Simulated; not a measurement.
# H8O10Si2Ti: one molecule under many settings

How do the results and run time of H8O10Si2Ti respond when the settings are drawn wide?

Method: the settings change from run to run; program: unnamed code, Gaussian basis.

**1. The relaxed structure**

The geometry comes from an earlier relaxation with PBE0-D4 in a triple-zeta def2 set; it is a stationary point, not always the lowest conformer.

21 atoms, charge 0, spin multiplicity 1.

Atoms are counted from 1 here; the program's logs count them from 0.

Bond lengths: O1–Si2 1.633 Å, O1–H14 0.958 Å, Si2–O3 1.653 Å, Si2–O4 1.625 Å, Si2–O5 1.610 Å, O3–H15 0.960 Å, O4–H16 0.958 Å, O5–Ti6 1.826 Å, Ti6–O7 1.783 Å, Ti6–O8 1.796 Å, Ti6–O9 1.799 Å, O7–H17 0.970 Å, O8–H18 0.958 Å, O9–Si10 1.629 Å, Si10–O11 1.627 Å, Si10–O12 1.648 Å, Si10–O13 1.620 Å, O11–H19 0.958 Å and more. Angles: Si2–O1–H14 117.2°, O1–Si2–O3 104.1°, O1–Si2–O4 114.6°, O1–Si2–O5 111.3°, O3–Si2–O4 107.3°, O3–Si2–O5 112.8°, O4–Si2–O5 106.8°, Si2–O3–H15 114.9°, Si2–O4–H16 117.4°, Si2–O5–Ti6 142.4°, O5–Ti6–O7 110.3°, O5–Ti6–O8 111.5°, O5–Ti6–O9 106.8°, O7–Ti6–O8 111.9°, O7–Ti6–O9 102.9°, O8–Ti6–O9 113.0°, Ti6–O7–H17 118.3°, Ti6–O8–H18 131.8° and more.

As a file:

```xyz
21
charge 0, multiplicity 1
O    -3.4587   -1.0605    1.1409
Si   -2.3334   -0.2284    0.2998
O    -1.5630    0.6799    1.4461
O    -2.9381    0.7987   -0.8053
O    -1.3355   -1.2207   -0.4829
Ti    0.3715   -1.3516   -1.1192
O     1.3802   -2.2945    0.0086
O     0.4031   -2.0362   -2.7794
O     1.0911    0.2944   -1.0225
Si    1.8414    1.2200    0.0881
O     2.9846    2.1958   -0.5335
O     2.6160    0.1172    1.0372
O     0.7787    2.1465    0.8857
H    -3.8012   -1.8606    0.7404
H    -1.5678    0.3049    2.3295
H    -3.4958    1.5096   -0.4870
H     2.0158   -1.8178    0.5642
H     1.0017   -2.6503   -3.2058
H     2.6939    3.0651   -0.8127
H     3.2678    0.4585    1.6510
H    -0.0770    1.7406    1.1038
```

**2. PBE-QIDH/pcseg-2**

This run has charge +1, multiplicity 2, atoms shaken by 0.03 Å.

in.yaml

```yaml
crystal:
  periodic: [false, false, false]
  atoms:
    - {symbol: O, position_ang: [-3.458449, -1.046718, 1.115671]}
    - {symbol: Si, position_ang: [-2.322033, -0.258697, 0.233282]}
    - {symbol: O, position_ang: [-1.580008, 0.677125, 1.531492]}
    - {symbol: O, position_ang: [-2.962818, 0.831265, -0.815325]}
    - {symbol: O, position_ang: [-1.387543, -1.190537, -0.483354]}
    - {symbol: Ti, position_ang: [0.377759, -1.342563, -1.059979]}
    - {symbol: O, position_ang: [1.371149, -2.317160, -0.016036]}
    - {symbol: O, position_ang: [0.397292, -2.005137, -2.753683]}
    - {symbol: O, position_ang: [1.047076, 0.268907, -1.038749]}
    - {symbol: Si, position_ang: [1.864817, 1.245099, 0.106267]}
    - {symbol: O, position_ang: [2.988792, 2.177943, -0.508221]}
    - {symbol: O, position_ang: [2.577554, 0.177526, 1.059077]}
    - {symbol: O, position_ang: [0.756853, 2.111600, 0.842619]}
    - {symbol: H, position_ang: [-3.733879, -1.865979, 0.731150]}
    - {symbol: H, position_ang: [-1.573851, 0.284170, 2.363771]}
    - {symbol: H, position_ang: [-3.507688, 1.548290, -0.497651]}
    - {symbol: H, position_ang: [2.043916, -1.825029, 0.598159]}
    - {symbol: H, position_ang: [1.053738, -2.668197, -3.183529]}
    - {symbol: H, position_ang: [2.672082, 3.047299, -0.833094]}
    - {symbol: H, position_ang: [3.260135, 0.463956, 1.643313]}
    - {symbol: H, position_ang: [-0.052214, 1.720451, 1.097226]}
basis:
  gaussian: {orbitals: pcseg-2}
total_charge: 1
magnetization: {spin_polarized: true, initial_magnetization: 1}
hamiltonian: {xc: {name: PBE-QIDH}}
```

On the command line:

```console
dft run in.yaml --threads 11 --pin off --events-out ev --progress --plain --max-ram 174080MiB --backend cuda --devices 0, --max-vram 75GiB
```

What it wrote:

```text
Functional definition: PBE-QIDH
  name "PBE-QIDH"
  cite "Brémond, Sancho-García, Pérez-Jiménez & Adamo, J. Chem. Phys. 141, 031101 (2014) doi:10.1063/1.4890314"
  cite "Perdew, Burke & Ernzerhof, Phys. Rev. Lett. 77, 3865 (1996) doi:10.1103/PhysRevLett.77.3865"
  parameter a = 3^(-1/3)
  parameter c = 1/3
  exchange = (1 - a)*pbe_x + a*exact_x
  correlation = (1 - c)*pbe_c + c*(mp2_os + mp2_ss)
3391 factors; integrals over basis functions are off by at most 1.0e-3 eV
mean field evaluation 1: about -59383.5629 eV, gradient 9.5e1 eV
mean field evaluation 2: about -59383.9000 eV, gradient 9.5e1 eV
mean field evaluation 4: about -59407.7797 eV, gradient 3.5e1 eV
mean field evaluation 8: about -59412.5056 eV, gradient 8.0e-1 eV
mean field evaluation 16: about -59412.6320 eV, gradient 6.6e-2 eV
mean field evaluation 32: about -59412.6340 eV, gradient 1.8e-3 eV
mean field evaluation 64: about -59412.4977 eV, gradient 5.6e-1 eV
mean field evaluation 96: about -59408.6651 eV, gradient 1.9e1 eV
mean field -59412.63403505 eV, -2183.3740294583 hartree, gradient 9.9e-6 eV, S^2 0.761173; 4 other end points of the search recorded, 0 dependent functions left out
25 core orbitals not correlated: weight in the atoms' cores, before any rotation towards them, 1.000 or more for the frozen orbitals, at most 0.000 for the correlated occupied ones
reference -59412.63405183 eV, -2183.3740300750 hartree; 44, 43 occupied and 467, 468 virtual orbitals, 3391 factors
second order -90.79660210 eV of doubles, -0.00000000 eV of singles
Total energy: -59442.89958586 eV, -2184.4862679360 hartree
```

Wall time 14 s (1 × H100 with 11 threads of AMD EPYC 7R13, shared host); peak host memory 3.1 GiB.

⟨S²⟩ 0.761.

**3. B3LYP5/ANO-RCC-VTZP**

Options: charge +1, multiplicity 2, relativity set to scalar.

in.yaml

```yaml
crystal:
  periodic: [false, false, false]
  atoms:
    - {symbol: O, position_ang: [-3.458737, -1.060489, 1.140945]}
    - {symbol: Si, position_ang: [-2.333415, -0.228377, 0.299791]}
    - {symbol: O, position_ang: [-1.563041, 0.679869, 1.446095]}
    - {symbol: O, position_ang: [-2.938077, 0.798667, -0.805279]}
    - {symbol: O, position_ang: [-1.335503, -1.220654, -0.482855]}
    - {symbol: Ti, position_ang: [0.371521, -1.351597, -1.119224]}
    - {symbol: O, position_ang: [1.380215, -2.294542, 0.008633]}
    - {symbol: O, position_ang: [0.403082, -2.036159, -2.779448]}
    - {symbol: O, position_ang: [1.091054, 0.294418, -1.022504]}
    - {symbol: Si, position_ang: [1.841392, 1.219964, 0.088086]}
    - {symbol: O, position_ang: [2.984626, 2.195782, -0.533508]}
    - {symbol: O, position_ang: [2.616042, 0.117167, 1.037179]}
    - {symbol: O, position_ang: [0.778730, 2.146525, 0.885746]}
    - {symbol: H, position_ang: [-3.801172, -1.860612, 0.740401]}
    - {symbol: H, position_ang: [-1.567789, 0.304945, 2.329514]}
    - {symbol: H, position_ang: [-3.495766, 1.509615, -0.486963]}
    - {symbol: H, position_ang: [2.015840, -1.817771, 0.564216]}
    - {symbol: H, position_ang: [1.001721, -2.650337, -3.205843]}
    - {symbol: H, position_ang: [2.693899, 3.065124, -0.812750]}
    - {symbol: H, position_ang: [3.267765, 0.458521, 1.650985]}
    - {symbol: H, position_ang: [-0.076987, 1.740644, 1.103785]}
basis:
  gaussian: {orbitals: ANO-RCC-VTZP}
total_charge: 1
magnetization: {spin_polarized: true, initial_magnetization: 1}
hamiltonian: {xc: {name: B3LYP5}, pseudopotentials: {relativity: scalar}}
```

The command is unchanged.

What it wrote, shortened:

```text
Functional definition: B3LYP5
  name "B3LYP5"
  cite "Stephens, Devlin, Chabalowski & Frisch, J. Phys. Chem. 98, 11623 (1994) doi:10.1021/j100096a001"
  cite "Becke, Phys. Rev. A 38, 3098 (1988) doi:10.1103/PhysRevA.38.3098"
  cite "Lee, Yang & Parr, Phys. Rev. B 37, 785 (1988) doi:10.1103/PhysRevB.37.785"
  cite "Vosko, Wilk & Nusair, Can. J. Phys. 58, 1200 (1980) doi:10.1139/p80-159"
[...]
3897 factors; their error is unknown
[...]
mean field -59644.24001502 eV, -2191.8853922339 hartree, gradient 8.0e-6 eV, S^2 0.758483; 10 other end points of the search recorded, 0 dependent functions left out
reference -59644.24048955 eV, -2191.8854096728 hartree; 69, 68 occupied and 470, 471 virtual orbitals, 3897 factors
Total energy: -59644.24048955 eV, -2191.8854096728 hartree
Relativity: scalar
```

Wall time 28 s (1 × H100 with 11 threads of AMD EPYC 7R13, shared host); peak host memory 2.1 GiB.

⟨S²⟩ 0.758.

**4. B2PLYP/aug-cc-pVDZ**

This run has the search for lower states set to off.

in.yaml, as its differences from that of step 3:

```diff
@@ -25,5 +25,4 @@
 basis:
-  gaussian: {orbitals: ANO-RCC-VTZP}
-total_charge: 1
-magnetization: {spin_polarized: true, initial_magnetization: 1}
-hamiltonian: {xc: {name: B3LYP5}, pseudopotentials: {relativity: scalar}}
+  gaussian: {orbitals: aug-cc-pVDZ}
+hamiltonian: {xc: {name: B2PLYP}}
+scf: {lower_state_search: off}
```

Launched as before.

What it wrote, shortened:

```text
Functional definition: B2PLYP
  name "B2PLYP"
  cite "Grimme, J. Chem. Phys. 124, 034108 (2006) doi:10.1063/1.2148954"
  cite "Becke, Phys. Rev. A 38, 3098 (1988) doi:10.1103/PhysRevA.38.3098"
  cite "Lee, Yang & Parr, Phys. Rev. B 37, 785 (1988) doi:10.1103/PhysRevB.37.785"
[...]
4018 factors; integrals over basis functions are off by at most 7.6e-4 eV
[...]
mean field -59441.20192540 eV, -2184.4238800648 hartree, gradient 4.0e-6 eV, S^2 0.000000; 0 other end points of the search recorded, 0 dependent functions left out
25 core orbitals not correlated: weight in the atoms' cores, before any rotation towards them, 1.000 or more for the frozen orbitals, at most 0.000 for the correlated occupied ones
reference -59441.20223083 eV, -2184.4238912891 hartree; 44, 44 occupied and 346, 346 virtual orbitals, 4018 factors
second order -87.11989249 eV of doubles, -0.00000000 eV of singles
Total energy: -59464.72460180 eV, -2185.2883224783 hartree
Checks for a lower state left out: stability, starts, cluster_reference, orbital_swaps, neighbouring_geometries, increment
```

Run time: 5 s. Hardware: 1 × H100 with 11 threads of AMD EPYC 7R13, shared host; peak host memory 3 GiB.

**5. PBE0/def2-SVPD**

This run has coordinates scaled by 0.96, D4 dispersion, the search for lower states set to light.

in.yaml

```yaml
crystal:
  periodic: [false, false, false]
  atoms:
    - {symbol: O, position_ang: [-3.320388, -1.018070, 1.095307]}
    - {symbol: Si, position_ang: [-2.240079, -0.219242, 0.287799]}
    - {symbol: O, position_ang: [-1.500519, 0.652674, 1.388251]}
    - {symbol: O, position_ang: [-2.820554, 0.766721, -0.773068]}
    - {symbol: O, position_ang: [-1.282083, -1.171828, -0.463541]}
    - {symbol: Ti, position_ang: [0.356660, -1.297533, -1.074455]}
    - {symbol: O, position_ang: [1.325007, -2.202760, 0.008288]}
    - {symbol: O, position_ang: [0.386959, -1.954713, -2.668270]}
    - {symbol: O, position_ang: [1.047412, 0.282641, -0.981604]}
    - {symbol: Si, position_ang: [1.767736, 1.171165, 0.084563]}
    - {symbol: O, position_ang: [2.865241, 2.107951, -0.512168]}
    - {symbol: O, position_ang: [2.511400, 0.112480, 0.995691]}
    - {symbol: O, position_ang: [0.747581, 2.060664, 0.850316]}
    - {symbol: H, position_ang: [-3.649125, -1.786188, 0.710785]}
    - {symbol: H, position_ang: [-1.505077, 0.292747, 2.236334]}
    - {symbol: H, position_ang: [-3.355936, 1.449231, -0.467484]}
    - {symbol: H, position_ang: [1.935206, -1.745061, 0.541648]}
    - {symbol: H, position_ang: [0.961652, -2.544324, -3.077609]}
    - {symbol: H, position_ang: [2.586143, 2.942519, -0.780240]}
    - {symbol: H, position_ang: [3.137054, 0.440180, 1.584946]}
    - {symbol: H, position_ang: [-0.073908, 1.671019, 1.059633]}
basis:
  gaussian: {orbitals: def2-SVPD}
hamiltonian: {xc: {name: PBE0}, dispersion: d4}
scf: {lower_state_search: light}
output: {forces: true}
```

Launched as before.

What it wrote, shortened:

```text
Functional definition: PBE0
  name "PBE0"
  cite "Adamo & Barone, J. Chem. Phys. 110, 6158 (1999) doi:10.1063/1.478522"
  cite "Perdew, Burke & Ernzerhof, Phys. Rev. Lett. 77, 3865 (1996) doi:10.1103/PhysRevLett.77.3865"
  parent pbe
[...]
3343 factors; their error is unknown
[...]
mean field -59431.34349940 eV, -2184.0615895916 hartree, gradient 7.0e-5 eV, S^2 0.000000; 0 other end points of the search recorded, 0 dependent functions left out
[...]
reference -59431.34356652 eV, -2184.0615920582 hartree; 69, 69 occupied and 307, 307 virtual orbitals, 3343 factors
Total energy: -59432.00934812 eV, -2184.0860590807 hartree
Atom 0 at    -3.320388    -1.018070     1.095307 Å, force    -1.614188     0.003282     2.666241 eV/Å
Atom 1 at    -2.240079    -0.219242     0.287799 Å, force    -0.085251     0.136932     0.101905 eV/Å
[...]
Atom 11 at     2.511400     0.112480     0.995691 Å, force     0.133598    -2.905362     0.585182 eV/Å
Atom 12 at     0.747581     2.060664     0.850316 Å, force    -0.560496     2.943179     1.295550 eV/Å
Atom 13 at    -3.649125    -1.786188     0.710785 Å, force    -1.053993    -2.080857    -0.811905 eV/Å
Atom 14 at    -1.505077     0.292747     2.236334 Å, force     0.100816    -0.754476     2.326897 eV/Å
Atom 15 at    -3.355936     1.449231    -0.467484 Å, force    -1.458182     1.905596     0.542395 eV/Å
Atom 16 at     1.935206    -1.745061     0.541648 Å, force     1.635804     1.012545     1.461215 eV/Å
Atom 17 at     0.961652    -2.544324    -3.077609 Å, force     1.481905    -1.599608    -1.287194 eV/Å
Atom 18 at     2.586143     2.942519    -0.780240 Å, force    -0.486751     2.279718    -0.797228 eV/Å
Atom 19 at     3.137054     0.440180     1.584946 Å, force     1.687907     0.632297     1.639270 eV/Å
Atom 20 at    -0.073908     1.671019     1.059633 Å, force    -2.042166    -0.692543     0.644347 eV/Å
Dipole moment:    -0.107004    -0.030535     0.346227 e Å
```

It took 3.4 s on 1 × H100 with 11 threads of AMD EPYC 7R13, shared host.

Largest force 3.264 eV/Å, dipole 1.75 D.

**6. r2SCAN50/def2-TZVPP**

This run has unrestricted orbitals, coordinates scaled by 1.05.

in.yaml

```yaml
crystal:
  periodic: [false, false, false]
  atoms:
    - {symbol: O, position_ang: [-3.631674, -1.113514, 1.197992]}
    - {symbol: Si, position_ang: [-2.450086, -0.239796, 0.314781]}
    - {symbol: O, position_ang: [-1.641193, 0.713862, 1.518400]}
    - {symbol: O, position_ang: [-3.084981, 0.838601, -0.845543]}
    - {symbol: O, position_ang: [-1.402278, -1.281687, -0.506998]}
    - {symbol: Ti, position_ang: [0.390097, -1.419177, -1.175186]}
    - {symbol: O, position_ang: [1.449226, -2.409269, 0.009065]}
    - {symbol: O, position_ang: [0.423236, -2.137967, -2.918420]}
    - {symbol: O, position_ang: [1.145607, 0.309139, -1.073629]}
    - {symbol: Si, position_ang: [1.933462, 1.280962, 0.092490]}
    - {symbol: O, position_ang: [3.133858, 2.305571, -0.560184]}
    - {symbol: O, position_ang: [2.746844, 0.123025, 1.089038]}
    - {symbol: O, position_ang: [0.817666, 2.253852, 0.930034]}
    - {symbol: H, position_ang: [-3.991231, -1.953643, 0.777421]}
    - {symbol: H, position_ang: [-1.646178, 0.320192, 2.445990]}
    - {symbol: H, position_ang: [-3.670555, 1.585096, -0.511311]}
    - {symbol: H, position_ang: [2.116632, -1.908660, 0.592427]}
    - {symbol: H, position_ang: [1.051807, -2.782854, -3.366135]}
    - {symbol: H, position_ang: [2.828594, 3.218380, -0.853387]}
    - {symbol: H, position_ang: [3.431153, 0.481447, 1.733535]}
    - {symbol: H, position_ang: [-0.080837, 1.827677, 1.158974]}
basis:
  gaussian: {orbitals: def2-TZVPP}
magnetization: {spin_polarized: true, initial_magnetization: 0}
hamiltonian: {xc: {name: r2SCAN50}}
```

Same command.

What it wrote, shortened:

```text
Functional definition: r2SCAN50
  name "r2SCAN50"
  cite "Bursch, Neugebauer, Ehlert & Grimme, J. Chem. Phys. 156, 134105 (2022) doi:10.1063/5.0086040"
  cite "Furness, Kaplan, Ning, Perdew & Sun, J. Phys. Chem. Lett. 11, 8208 (2020) doi:10.1021/acs.jpclett.0c02405"
  cite "Furness, Kaplan, Ning, Perdew & Sun, J. Phys. Chem. Lett. 11, 9248 (2020) doi:10.1021/acs.jpclett.0c03077"
  parent r2scan
[...]
3416 factors; their error is unknown
[...]
mean field -59477.31682679 eV, -2185.7510782112 hartree, gradient 5.2e-5 eV, S^2 0.000000; 0 other end points of the search recorded, 0 dependent functions left out
reference -59477.31684177 eV, -2185.7510787619 hartree; 69, 69 occupied and 501, 501 virtual orbitals, 3416 factors
Total energy: -59477.31684177 eV, -2185.7510787619 hartree
```

It took 6.5 s on 1 × H100 with 11 threads of AMD EPYC 7R13, shared host.

⟨S²⟩ 0.000.

[end of part 1 of 2]
